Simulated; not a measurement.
# Si: response to strain

Aim: deform Si (equal xx and yy strain of -2 %) and compute stress, forces and field gradients with LAPW, PAW and all-electron datasets made for the crystal.

Method: DFT PBE, scalar-relativistic.

**1. Starting point**

The structure is cubic, space group Fd-3m (No. 227). The conventional cell has a = 5.431 Å, b = 5.431 Å, c = 5.431 Å, α = 90.00°, β = 90.00°, γ = 90.00°. Si (site symmetry -43m) has 4 Si at 2.35 Å as nearest neighbours.

As a file:

```
Si
1.0
     0.00000    2.71547    2.71547
     2.71547    0.00000    2.71547
     2.71547    2.71547    0.00000
Si
2
Direct
  0.50000 0.50000 0.50000
  0.75000 0.75000 0.75000
```

Atoms are numbered in the order of the input: Si1, Si2.

**2. The deformed structure**

Space group Fd-3m before, I4_1/amd after.

**3. LAPW, all electrons**

Input file input.yaml:

```yaml
crystal:
  lattice:
    - [0.0, 2.6611606, 2.71547]
    - [2.6611606, 0.0, 2.71547]
    - [2.6611606, 2.6611606, 0.0]
  atoms:
    - { symbol: Si, position: [0.5, 0.5, 0.5] }
    - { symbol: Si, position: [0.75, 0.75, 0.75] }
kpoints:
  mp_grid: { grid: [11, 11, 11] }
  band_path:
    path:
      - [0.0, 0.0, 0.0]
      - [0.0, 0.5, 0.5]
      - [0.25, 0.75, 0.5]
      - [0.0, 0.5, 0.0]
      - [0.0, 0.0, 0.0]
      - [0.5, 0.5, 0.0]
      - [0.37005, 0.62995, 0.0]
      - [-0.37005, 0.37005, 0.0]
      - [0.0, 0.0, 0.0]
    npoints: 5
scf:
  occupations: { method: fermi_dirac, width: 0.08 }
hamiltonian:
  xc: pbe
  pseudopotentials: { kind: all_electron, lapw: { basis_error: 0.00025 } }
output:
  forces: true
  stress: true
  eigenvalues: true
```

On the command line:

```sh
dft run input.yaml --threads 1 --pin off --max-ram 3072MiB --backend cpu --events-out ev --progress --plain --runs-dir out
```

The log of the run, cut to the lines that bear on the results:

```text
LAPW: plane waves up to 8.542 Å⁻¹, error target 2.5e-4 eV per atom; small_component_spin mean_spin; Si in spheres of 1.160 Å, 12 of its electrons in bands, Dirac shells []
[...]
Pseudopotentials: kind: all_electron
Pseudopotential: Si, LAPW, valence charge 12, Koelling and Harmon's equation, gaussian nucleus
Functional definition: PBE
[...]
Crystal: 2 atoms, lattice volume = 38.461 Å³
Basis set: ecut = 277.9952013361857 eV, 411 PW (Γ), exchange–correlation at level 2
Bands: 16, of which v1, the nominal top of the filled ones, is band 12 counted from 1 (11 counted from 0)
Symmetry: 16 space group operations
Space group: I41/amd (ITA 141), of the structure as read, at distance tolerance 3.4e-5 Å
k-points: 126 of 1331
[...]
SCF iter   1: F=—  HF=-15784.670133 eV  |F-HF|=—  |Δ(HF+E_count)|=         —  Δρ=4.44e-2  dr2=8.00e-1  ethr=3.32e-3  ⟨swp⟩=2.0  Hψ=14361  notcnv=0
[...]
the basis was enlarged: its passes take 475.0 KiB over the memory plan, 1 of 1 planned eigensolver slots
[...]
SCF iter   6: F=-15784.489488 eV  HF=-15784.489488 eV  |F-HF|=5.14e-9  |Δ(HF+E_count)|=   9.94e-7  Δρ=3.70e-6  dr2=3.10e-9  ethr=1.19e-9  ⟨swp⟩=3.1  Hψ=5671  notcnv=0
[...]
NSCF: frozen V_eff on 41 k-points
SCF converged after 6 iterations
Free energy (F): -15784.489488 eV
[...]
E sigma→0 (E₀):  -15784.489225 eV
Entropy (-TS):   -0.000525 eV (-0.263 meV/atom)
Fermi energy:    8.173947 eV
[...]
--- Forces (eV/Å), atoms counted from 1 ---
  atom   1  Si    -0.00000000     0.00000000     0.00000000
  atom   2  Si     0.00000000    -0.00000000     0.00000000
[...]
--- Stress (GPa, compression-positive) ---
        6.876790       0.000000       0.000000
        0.000000       6.876790       0.000000
        0.000000       0.000000       4.882033
  P = ⅓ Tr σ = 6.2119 GPa (62.119 kbar)
--- Band table (eV; the first three rows and the last of 126) ---
  k-point 0: bands = ["-125.7572", "-125.7479", "-81.7949", "-81.7949", "-81.7932", "-81.7754", "-81.7754", "-81.7727", "-4.3033", "7.8413", "7.9905", "7.9905", "10.4956", "10.4956", "10.5666", "11.7617"]
[...]
```

It took 12 s on 1 thread of Intel Xeon Platinum 8488C (Sapphire Rapids), shared host; peak memory 0.41 GiB.

Result: pressure 6.21 GPa; gap 0.40 eV, indirect from Γ to Γ–X.

**4. Frozen-core PAW**

Input file input.yaml:

```yaml
crystal:
  lattice:
    - [0.0, 2.6611606, 2.71547]
    - [2.6611606, 0.0, 2.71547]
    - [2.6611606, 2.6611606, 0.0]
  atoms:
    - { symbol: Si, position: [0.5, 0.5, 0.5] }
    - { symbol: Si, position: [0.75, 0.75, 0.75] }
kpoints:
  mp_grid: { grid: [11, 11, 11] }
scf:
  occupations: { method: fermi_dirac, width: 0.08 }
hamiltonian:
  xc: pbe
  pseudopotentials: { kind: paw }
output:
  forces: true
  stress: true
  eigenvalues: true
  efg: { contact_densities: true }
  write_density: true
  write_potential: true
  elf: true
  volumetric_format: npy
```

On the command line:

```sh
dft run input.yaml --threads 1 --pin off --max-ram 3072MiB --backend cpu --events-out ev --progress --plain --runs-dir out
```

The log of the run, cut to the lines that bear on the results:

```text
[...]
Pseudopotentials: kind: paw
Pseudopotential: Si, paw, valence charge 4, recommended cutoff 420 eV (normal)
Functional definition: PBE
[...]
Crystal: 2 atoms, lattice volume = 38.461 Å³
Basis set: ecut = 420 eV, 733 PW (Γ), exchange–correlation on 54×54×54 points (8 copies of the dense FFT grid, shifted against one another)
Bands: 8, of which v1, the nominal top of the filled ones, is band 4 counted from 1 (3 counted from 0)
Symmetry: 16 space group operations
Space group: I41/amd (ITA 141), of the structure as read, at distance tolerance 3.4e-5 Å
k-points: 126 of 1331
[...]
SCF iter   1: F=—  HF=-1271.570858 eV  |F-HF|=—  |Δ(HF+E_count)|=         —  Δρ=9.55e-4  dr2=2.09e-4  ethr=1.77e-3  ⟨swp⟩=5.9  Hψ=8874  notcnv=0
[...]
Entropy (-TS):   -0.000532 eV (-0.266 meV/atom)
Fermi energy:    6.893463 eV
[...]
--- Forces (eV/Å), atoms counted from 1 ---
  atom   1  Si     0.00000000    -0.00000000     0.00000000
  atom   2  Si     0.00000000     0.00000000     0.00000000
[...]
--- Stress (GPa, compression-positive) ---
        6.928829       0.000000       0.000000
        0.000000       6.928829       0.000000
        0.000000       0.000000       4.937590
  P = ⅓ Tr σ = 6.2651 GPa (62.651 kbar)
--- PAW observables at the nuclei: V_zz in 10²¹ V/m², potentials from the cell's mean, atoms counted from 1 ---
  atom   1  Si V_zz =    -0.014834   η = 0.0000   by run symmetry: allowed
            electrostatic potential = -1359.140024 V   contact ρ = 12810.396889 e/Å³
  atom   2  Si V_zz =    -0.014834   η = 0.0000   by run symmetry: allowed
            electrostatic potential = -1359.140024 V   contact ρ = 12810.396889 e/Å³
--- Band table (eV; the first three rows and the last of 126) ---
  k-point 0: bands = ["-5.5828", "6.5621", "6.7112", "6.7112", "9.2156", "9.2156", "9.2864", "10.4886"]
[...]
```

It took 2.6 s on 1 thread of Intel Xeon Platinum 8488C (Sapphire Rapids), shared host; peak memory 0.38 GiB.

This run gives: pressure 6.27 GPa; gap on the k mesh 0.41 eV (an odd mesh misses the zone boundary).

The fields are shown in the conventional cell of this run's space group, carried over from its grid by interpolation.

Density in a lattice plane of the grid's cell (edges 3.76 and 5.43 Å, at 0.000 of the third edge), which holds Si.

Ten even steps from ' ' (0.02 e/Å³) to '@' (0.58 e/Å³):
```
            ..........          
                                
                                
......                      ....
::::....                  ....::
====--::..              ..::--==
**++==--::..          ..::--==++
==++++==--::..      ..::--==++++
..::==++==--::......::--==++==::
  ..==****++--::::::--++****==..
..--**%%%%##++++==++++##%%%%**--
==**%%@@@@@@%%******%%@@@@@@%%**
****%%@@@@@@%%**==**%%@@@@@@%%**
==++++##%%%%**--..--**%%%%##++++
::::--++****==..  ..==****++--::
....::--==++==::..::==++==--::..
    ..::--==++++==++++==--::..  
      ..::--==++**++==--::..    
        ..::--======--::..      
          ....::::::....        
```
Columns run along the first of these edges and rows up along the second, over one cell in 16 and 20 even steps from the bottom left corner. Atoms in the plane (fractional): Si at (0.00, 0.50), Si at (0.50, 0.25).

ELF in the same plane.

Ten even steps from '0' (0.01) to '9' (0.95):
```
0000011222110000
0000000000000000
0000000000000000
2211000000000112
4432100000001234
6654210000012456
6654321000123456
3344432101234443
3224654323456422
5336887545788633
3368998767899863
3589999767999985
6799998535899997
6789986333689987
4578863353368875
2345642232246543
0123444333444321
0012345666543210
0001245666542100
0000123444321000
```
Columns run along the first of these edges and rows up along the second, over one cell in 16 and 20 even steps from the bottom left corner. Atoms in the plane (fractional): Si at (0.00, 0.50), Si at (0.50, 0.25).

Both are smooth fields of the valence electrons: close to the nuclei they are not physical.

Outside the cores ELF peaks at 0.96 on the Si–Si line, 1.1 Å from Si.

**5. Datasets made for this crystal**

Edit input.yaml of step 4 so:

```diff
@@ -14,3 +14,3 @@
   xc: pbe
-  pseudopotentials: { kind: paw }
+  pseudopotentials: { kind: all_electron, datasets: crystal }
 output:
@@ -20,5 +20 @@
   efg: { contact_densities: true }
-  write_density: true
-  write_potential: true
-  elf: true
-  volumetric_format: npy
```

On the command line:

```sh
dft run input.yaml --threads 1 --pin off --max-ram 3072MiB --backend cpu --events-out ev --progress --plain --runs-dir out
```

The log of the run, cut to the lines that bear on the results:

```text
[...]
Pseudopotentials: kind: all_electron
Pseudopotential: Si, paw, valence charge 12, recommended cutoff 200 eV (normal), Koelling and Harmon's equation, gaussian nucleus
Functional definition: PBE
[...]
Crystal: 2 atoms, lattice volume = 38.461 Å³
Basis set: ecut = 200 eV, 259 PW (Γ), exchange–correlation on 40×40×40 points (8 copies of the dense FFT grid, shifted against one another)
Bands: 8, of which v1, the nominal top of the filled ones, is band 4 counted from 1 (3 counted from 0)
Symmetry: 16 space group operations
Space group: I41/amd (ITA 141), of the structure as read, at distance tolerance 3.4e-5 Å
k-points: 126 of 1331
[...]
SCF iter   1: F=—  HF=-15784.609525 eV  |F-HF|=—  |Δ(HF+E_count)|=         —  Δρ=4.79e-2  dr2=8.27e-1  ethr=9.13e-3  ⟨swp⟩=3.3  Hψ=6749  notcnv=1
[...]
--- Forces (eV/Å), atoms counted from 1 ---
  atom   1  Si     0.00000000    -0.00000000     0.00000000
  atom   2  Si    -0.00000000     0.00000000     0.00000000
[...]
--- Stress (GPa, compression-positive) ---
        6.875196       0.000000       0.000000
        0.000000       6.875196       0.000000
        0.000000       0.000000       4.880468
  P = ⅓ Tr σ = 6.2103 GPa (62.103 kbar)
  It holds what live shells' own plane waves past their cutoff add
--- PAW observables at the nuclei: V_zz in 10²¹ V/m², potentials from the cell's mean, atoms counted from 1 ---
  atom   1  Si V_zz =    -0.012352   η = 0.0000   by run symmetry: allowed
            electrostatic potential = -1358.813935 V   contact ρ = 12819.382129 e/Å³
  atom   2  Si V_zz =    -0.012352   η = 0.0000   by run symmetry: allowed
            electrostatic potential = -1358.813935 V   contact ρ = 12819.382129 e/Å³
--- Band table (eV; the first three rows and the last of 126) ---
  k-point 0: bands = ["-4.3033", "7.8412", "7.9904", "7.9904", "10.4956", "10.4956", "10.5666"]
[...]
```

Wall time 3.8 s (1 thread of Intel Xeon Platinum 8488C (Sapphire Rapids), shared host); peak memory 0.36 GiB.

In short: pressure 6.21 GPa; gap on the k mesh 0.41 eV (an odd mesh misses the zone boundary).

**6. Stress and forces compared**

Stress (GPa, compression positive):

| method | xx | yy | zz | yz | xz | xy |
| --- | --- | --- | --- | --- | --- | --- |
| LAPW | 6.88 | 6.88 | 4.88 | 0.00 | 0.00 | 0.00 |
| PAW | 6.93 | 6.93 | 4.94 | 0.00 | 0.00 | 0.00 |
| crystal datasets | 6.88 | 6.88 | 4.88 | 0.00 | 0.00 | 0.00 |

```
          method  pressure (GPa)  gap on the k mesh (eV)  Vzz Si1 (10²¹ V/m²)  SCF cycles, all passes
            LAPW            6.21                    0.41                    –                       6
             PAW            6.27                    0.41                -0.01                       6
crystal datasets            6.21                    0.41                -0.01                       6
```

**7. Results**

```
                                 quantity                                           value
                                 pressure  LAPW 6.21, PAW 6.27, crystal datasets 6.21 GPa
largest shear or deviatoric stress (LAPW)                                        1.33 GPa
```

The largest part of the stress beyond the pressure is 1.33 GPa in size, in the zz component; the atoms are carried along and not relaxed. No run of the undeformed cell stands beside it, so the pressure holds what the given cell had before the change. PAW: stress within 0.06 GPa of LAPW. Crystal datasets: stress within 0.01 GPa of LAPW.
